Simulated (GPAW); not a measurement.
Si:

```xyz
2
Lattice="0.0000 2.7219 2.7219 2.7219 0.0000 2.7219 2.7219 2.7219 0.0000" Properties=species:S:1:pos:R:3 pbc="T T T"
Si    2.7219    2.7219    2.7219
Si    4.0828    4.0828    4.0828
```

* Program: GPAW 26.7.0
* Task: relaxation of cell and atoms
* Functional: revPBE
* Dispersion: D4
* Potentials or basis: the program's PAW data sets (release 1.2.1) made for this functional
* Cutoff: 600 eV
* Basis: pw
* k mesh: 8 × 8 × 8
* Occupations: fermi-dirac, width 0.05 eV
* Spin: no spin polarisation

At the start: pressure -2.2 GPa; volume 20.16 Å³/atom.

Q: Where does the relaxation end?

A: Over 3 steps the energy falls by 3.3 meV/atom and the volume is 19.68 Å³/atom (-2.4 %); space group Fd-3m (No. 227, to 0.05 Å).

Step by step:
```csv
step,energy change (eV),largest force (eV/Å),pressure (GPa),volume (Å³)
1,0.0000,0.0000,-2.18,40.33
2,-0.0028,0.0000,-1.66,40.09
3,-0.0066,0.0000,0.06,39.35
```

Final structure:
```
Si
1.0
     0.00000    2.69971    2.69971
     2.69971    0.00000    2.69971
     2.69971    2.69971    0.00000
Si
2
Direct
  0.50000 0.50000 0.50000
  0.75000 0.75000 0.75000
```

Caveat: the real-space grid changes only in steps as the cell moves.

The revPBE+D4 cell relaxation behind this (2 atoms in its input) needed 20 s of wall time on one thread of Arm Neoverse V2. The host was shared with other jobs.
